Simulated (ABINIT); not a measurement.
# CoMo (P-6m2) in ABINIT: single point with PBE

Aim: the single point of CoMo with PBE.

Program: ABINIT 10.8.3 (patched build). These are calculated values, not measurements. Logs are shortened: lines on timing, memory, paths and dates and some standing lists are left out, and cuts for length are marked. The log counts tension as positive stress, the text compression.

## Step 1: The structure

Symmetry: P-6m2, No. 187, hexagonal system. Conventional cell: a = 2.695 Å, b = 2.695 Å, c = 4.184 Å, α = 90.00°, β = 90.00°, γ = 120.00°. Around Mo (site symmetry -6m2) lie 6 Co at 2.61 Å and 6 Mo at 2.69 Å. Co (site symmetry -6m2) is surrounded by 6 Mo at 2.61 Å and 6 Co at 2.69 Å.

The cell comes from a database or a generator and needn't be the stable form of this composition.

## Step 2: Single point, PBE, collinear spin, ferromagnetic start

The input, run.abi:

```
pp_dirpath "./"
pseudos "Mo.GGA_PBE-JTH.xml, Co.GGA_PBE-JTH.xml"

acell 2.6949279053 2.6949279052 4.183618 Angstrom
rprim
     1.0000000000     0.0000000000     0.0000000000
    -0.5000000000     0.8660254038     0.0000000000
     0.0000000000     0.0000000000     1.0000000000
ntypat 2
znucl 42 27
natom 2
typat 1 2
xred
     0.3333333333     0.6666666667     0.0000000000
     0.6666666667     0.3333333333     0.5000000000

ecut 707.496042 eV
pawecutdg 48.0
pawxcdev 0

kptopt 1
ngkpt 11 11 7
nshiftk 1
shiftk 0.0 0.0 0.0

ixc 11

nband 21
occopt 3
tsmear 0.00183747

nsppol 2
spinat
     0.0000000000     0.0000000000     2.5000000000
     0.0000000000     0.0000000000     5.0000000000

nstep 100
tolvrs 1.0e-9

iomode 3
prtwf 0
prtden 0
prteig 0
prtebands 0
```

Potentials or basis: JTH PAW PBE v2.0.

The run is started by

```sh
abinit run.abi > log 2>&1
```

run.abo:

```text
.Version 10.8.3 of ABINIT
 Symmetries : space group P-6 m 2 (#187); Bravais hP (primitive hexag.)
================================================================================
 Values of the parameters that define the memory need of the present run
     intxc =       0    ionmov =       0      iscf =      17    lmnmax =      18
     lnmax =       6     mgfft =      40  mpssoang =       3    mqgrid =    3001
     natom =       2  nloc_mem =       2    nspden =       2   nspinor =       1
    nsppol =       2      nsym =      12    n1xccc =       1    ntypat =       2
    occopt =       3   xclevel =       2
       mpw =        1134          nfft =       23040          nkpt =          64
 PAW method is used; the additional fine FFT grid is defined by:
   mgfftf=        50    nfftf =     51200
================================================================================
================================================================================

--------------------------------------------------------------------------------
------------- Echo of variables that govern the present computation ------------
--------------------------------------------------------------------------------
 -outvars: echo values of preprocessed input variables --------
            acell      5.0926756701E+00  5.0926756699E+00  7.9058922354E+00 Bohr
              amu      9.59400000E+01  5.89332000E+01
             ecut      2.60000000E+01 Hartree
                       outvar_i_n : Printing only first  50 k-points.
              ixc          11
                       outvar_i_n : Printing only first  50 k-points.
         kptrlatt       11    0    0      0   11    0      0    0    7
          kptrlen      5.53412456E+01
            natom           2
            nband          21
            ngfft          24      24      40
          ngfftdg          32      32      50
             nkpt          64
           nspden           2
           nsppol           2
            nstep         100
             nsym          12
           ntypat           2
                       prtocc : prtvol=0, do not print more k-points.
                       1.000000  1.000000  1.000000  1.000000  1.000000  1.000000
                       1.000000  1.000000  1.000000  1.000000  1.000000  1.000000
                       1.000000  1.000000  1.000000  1.000000  0.000000  0.000000
                       0.000000  0.000000  0.000000
                       1.000000  1.000000  1.000000  1.000000  1.000000  1.000000
                       1.000000  1.000000  1.000000  1.000000  1.000000  1.000000
                       1.000000  1.000000  1.000000  1.000000  0.000000  0.000000
                       0.000000  0.000000  0.000000
                       1.000000  1.000000  1.000000  1.000000  1.000000  1.000000
                       1.000000  1.000000  1.000000  1.000000  1.000000  1.000000
                       1.000000  1.000000  1.000000  1.000000  0.000000  0.000000
                       0.000000  0.000000  0.000000
                       1.000000  1.000000  1.000000  1.000000  1.000000  1.000000
                       1.000000  1.000000  1.000000  1.000000  1.000000  1.000000
                       1.000000  1.000000  1.000000  1.000000  0.000000  0.000000
                       0.000000  0.000000  0.000000
                       1.000000  1.000000  1.000000  1.000000  1.000000  1.000000
[... 168 lines left out ...]
                       1.000000  1.000000  1.000000  1.000000  1.000000  1.000000
                       1.000000  1.000000  1.000000  0.000000  0.000000  0.000000
                       0.000000  0.000000  0.000000
                       1.000000  1.000000  1.000000  1.000000  1.000000  1.000000
                       1.000000  1.000000  1.000000  1.000000  1.000000  1.000000
                       1.000000  1.000000  1.000000  0.000000  0.000000  0.000000
                       0.000000  0.000000  0.000000
                       1.000000  1.000000  1.000000  1.000000  1.000000  1.000000
                       1.000000  1.000000  1.000000  1.000000  1.000000  1.000000
                       1.000000  1.000000  1.000000  0.000000  0.000000  0.000000
                       0.000000  0.000000  0.000000
                       1.000000  1.000000  1.000000  1.000000  1.000000  1.000000
                       1.000000  1.000000  1.000000  1.000000  1.000000  1.000000
                       1.000000  1.000000  1.000000  0.000000  0.000000  0.000000
                       0.000000  0.000000  0.000000
                       prtocc : prtvol=0, do not print more k-points.
           occopt           3
        pawecutdg      4.80000000E+01 Hartree
         pawxcdev           0
           prtden           0
        prtebands           0
           prteig           0
            prtwf           0
            rprim      1.0000000000E+00  0.0000000000E+00  0.0000000000E+00
[... 147 lines left out ...]
- [ -7.93093473E-29,  -7.63154550E-29,  -0.00000000E+00, ]
force_length_stats: {min:   1.10063714E-28, max:   1.10063714E-28, mean:   1.10063714E-28, }
...

 Integrated electronic and magnetization densities in atomic spheres:
 ------------------------------------------------------------------------------------------------------------
 Radius=ratsph(iatom), smearing ratsm=  0.0000. Diff(up-dn)=approximate z local magnetic moment.
    Atom    Radius    up_density   dn_density  Total(up+dn)  Diff(up-dn)
    1 Mo   2.20740     5.680297     5.680296     11.360593     0.000001
    2 Co   2.10903     7.774821     7.774833     15.549654    -0.000012
 ------------------------------------------------------------------------------------------------------------
  Sum:                13.455118    13.455129     26.910247    -0.000011
 Total magnetization (from the atomic spheres):               -0.000011
 Total magnetization (exact up - dn):                         -0.000011

================================================================================

 ----iterations are completed or convergence reached----

 Mean square residual over all n,k,spin=   34.440E-11; max=  74.900E-08
 reduced coordinates (array xred) for    2 atoms
       0.333333333300      0.666666666700      0.000000000000
       0.666666666633      0.333333333367      0.500000000000
 rms dE/dt=  3.4762E-28; max dE/dt=  8.0779E-28; dE/dt below (all hartree)
    1       0.000000000000      0.000000000000      0.000000000000
    2       0.000000000000      0.000000000000      0.000000000000

 cartesian coordinates (angstrom) at end:
    1     -0.00000000010141     1.55591735161961     0.00000000000000
    2      1.34746395253192     0.77795867584870     2.09180900000000

 cartesian forces (hartree/bohr) at end:
    1      0.00000000000000     0.00000000000000    -0.00000000000000
    2     -0.00000000000000    -0.00000000000000    -0.00000000000000
 frms,max,avg= 6.3545315E-29 7.9309347E-29   0.000E+00  0.000E+00  0.000E+00 h/b

 cartesian forces (eV/Angstrom) at end:
    1      0.00000000000000     0.00000000000000    -0.00000000000000
    2     -0.00000000000000    -0.00000000000000    -0.00000000000000
 frms,max,avg= 3.2676315E-27 4.0782506E-27   0.000E+00  0.000E+00  0.000E+00 e/A
 length scales=  5.092675670083  5.092675669894  7.905892235418 bohr
              =  2.694927905300  2.694927905200  4.183618000000 angstroms
 Fermi (or HOMO) energy (hartree) =   0.50303   Average Vxc (hartree)=  -0.46868
 Magnetization (Bohr magneton)=  1.09427616E-05
 Total spin up =  1.54999945E+01   Total spin down =  1.55000055E+01
 Eigenvalues (hartree) for nkpt=  64  k points, SPIN UP:
 kpt#   1, nband= 21, wtk=  0.00118, kpt=  0.0000  0.0000  0.0000 (reduced coord)
  -2.98072   -1.73272   -1.63569   -1.62709   -1.62709   -0.78211   -0.74846   -0.74846
   0.21952    0.32825    0.45253    0.45253    0.45942    0.46916    0.46916    0.48723
   0.48723    0.55600    0.60985    0.60985    0.88248
      occupation numbers for kpt#   1
   1.00000    1.00000    1.00000    1.00000    1.00000    1.00000    1.00000    1.00000
   1.00000    1.00000    1.00000    1.00000    1.00000    1.00000    1.00000    0.99982
   0.99982    0.00000    0.00000    0.00000    0.00000
 prteigrs : prtvol=0 or 1, do not print more k-points.

 Eigenvalues (hartree) for nkpt=  64  k points, SPIN DOWN:
 kpt#   1, nband= 21, wtk=  0.00118, kpt=  0.0000  0.0000  0.0000 (reduced coord)
  -2.98072   -1.73272   -1.63569   -1.62709   -1.62709   -0.78211   -0.74846   -0.74846
   0.21952    0.32825    0.45253    0.45253    0.45942    0.46916    0.46916    0.48723
   0.48723    0.55600    0.60985    0.60985    0.88248
      occupation numbers for kpt#   1
   1.00000    1.00000    1.00000    1.00000    1.00000    1.00000    1.00000    1.00000
   1.00000    1.00000    1.00000    1.00000    1.00000    1.00000    1.00000    0.99982
   0.99982    0.00000    0.00000    0.00000    0.00000
 prteigrs : prtvol=0 or 1, do not print more k-points.

--- !EnergyTerms
iteration_state     : {dtset: 1, }
comment             : Components of total free energy in Hartree
kinetic             :  2.15436646431570E+01
hartree             :  4.85410529624378E+01
xc                  : -7.02612897476402E+00
Ewald energy        : -1.56090471271118E+02
psp_core            :  7.47674385598343E+00
local_psp           : -1.63720078804369E+02
PAW spherical_terms :  3.40371293461398E+01
internal            : -2.15238088242534E+02
'-kT*entropy'       : -7.51811334852925E-04
total_energy        : -2.15238840053869E+02
total_energy_eV     : -5.85694721184275E+03
...

--- !EnergyTermsDC
iteration_state     : {dtset: 1, }
comment             : '"Double-counting" decomposition of free energy'
band_energy         : -1.75828232394205E+01
Ewald energy        : -1.56090471271118E+02
psp_core            :  7.47674385598343E+00
xc_dc               : -4.64056023428974E+01
PAW spherical_terms : -2.63593521849917E+00
internal            : -2.15238088215952E+02
'-kT*entropy'       : -7.51811334852925E-04
total_energy_dc     : -2.15238840027287E+02
total_energy_dc_eV  : -5.85694721111942E+03
...

--- !EnergyTermsWithPAWCore
iteration_state     : {dtset: 1, }
comment             : 'Components of total free energy, including PAW core contributions'
Total energy        : -5.44245514526447E+03
Total energy DC     : -5.44245514523789E+03
Total energy (eV)   : -1.48096749084218E+05
Total energy DC (eV): -1.48096749083495E+05
...

 Cartesian components of stress tensor (hartree/bohr^3)
  sigma(1 1)= -2.86902808E-05  sigma(3 2)=  0.00000000E+00
  sigma(2 2)= -2.86902792E-05  sigma(3 1)=  0.00000000E+00
  sigma(3 3)= -6.95333260E-05  sigma(2 1)= -9.01436661E-13

-Cartesian components of stress tensor (GPa)         [Pressure=  1.2446E+00 GPa]
- sigma(1 1)= -8.44097204E-01  sigma(3 2)=  0.00000000E+00
- sigma(2 2)= -8.44097157E-01  sigma(3 1)=  0.00000000E+00
- sigma(3 3)= -2.04574108E+00  sigma(2 1)= -2.65211822E-08

== END DATASET(S) ==============================================================
================================================================================

 -outvars: echo values of variables after computation  --------
            acell      5.0926756701E+00  5.0926756699E+00  7.9058922354E+00 Bohr
           etotal     -2.1523884003E+02
            fcart      7.9309347313E-29  7.6315455034E-29 -0.0000000000E+00
                      -7.9309347313E-29 -7.6315455034E-29 -0.0000000000E+00
            rprim      1.0000000000E+00  0.0000000000E+00  0.0000000000E+00
                      -5.0000000000E-01  8.6602540380E-01  0.0000000000E+00
                       0.0000000000E+00  0.0000000000E+00  1.0000000000E+00
           strten     -2.8690280814E-05 -2.8690279204E-05 -6.9533325984E-05
                       0.0000000000E+00  0.0000000000E+00 -9.0143666052E-13
           xangst     -1.0141266392E-10  1.5559173516E+00  0.0000000000E+00
                       1.3474639525E+00  7.7795867585E-01  2.0918090000E+00
             xred      3.3333333330E-01  6.6666666670E-01  0.0000000000E+00
                       6.6666666663E-01  3.3333333337E-01  5.0000000000E-01
 Calculation completed.
```

Run time: 3.1 min. Hardware: 1 thread of Arm Neoverse V2, shared host; peak memory 0.19 GiB.

What came out:

* Free energy: -5856.9472 eV
* Pressure: 1.2 GPa
* Band gap on the k mesh: none (metal or under the smearing width)
* Net moment: 0.00 μB per cell
* Valence electrons inside the program's atomic spheres: Mo 11.36; Co 15.55

Stress tensor (GPa, compression positive):
```
0.84 0.00 0.00
0.00 0.84 0.00
0.00 0.00 2.05
```

Levels at points of the mesh, in eV from the Fermi level:
Spin up:
| k point | band 12 | band 13 | band 14 | band 15 | band 16 | band 17 | band 18 | band 19 | band 20 | band 21 |
| --- | --- | --- | --- | --- | --- | --- | --- | --- | --- | --- |
| (0.00, 0.00, 0.00) | -1.37 | -1.19 | -0.92 | -0.92 | -0.43 | -0.43 | 1.44 | 2.91 | 2.91 | 10.33 |
Spin down:
```tsv
k point	band 14	band 15	band 16	band 17	band 18	band 19
(0.00, 0.00, 0.00)	-0.92	-0.92	-0.43	-0.43	1.44	2.91
```

Caveat: the starting moments collapsed, and a magnetic state may lie lower.

## Step 3: For comparison

An earlier run on the cell as given: functional PBE; potentials or basis JTH PAW PBE v2.0; cutoff 707 eV; k mesh 11 × 11 × 7; occupations fermi-dirac, width 0.05 eV; collinear spin, ferromagnetic start; starting moments [1.0, 2.0] μB.

* Pressure: 1.2 GPa
* Band gap on the k mesh: none (metal or under the smearing width)
* Net moment: 0.00 μB per cell
* Valence electrons inside the program's atomic spheres: Mo 11.36; Co 15.55
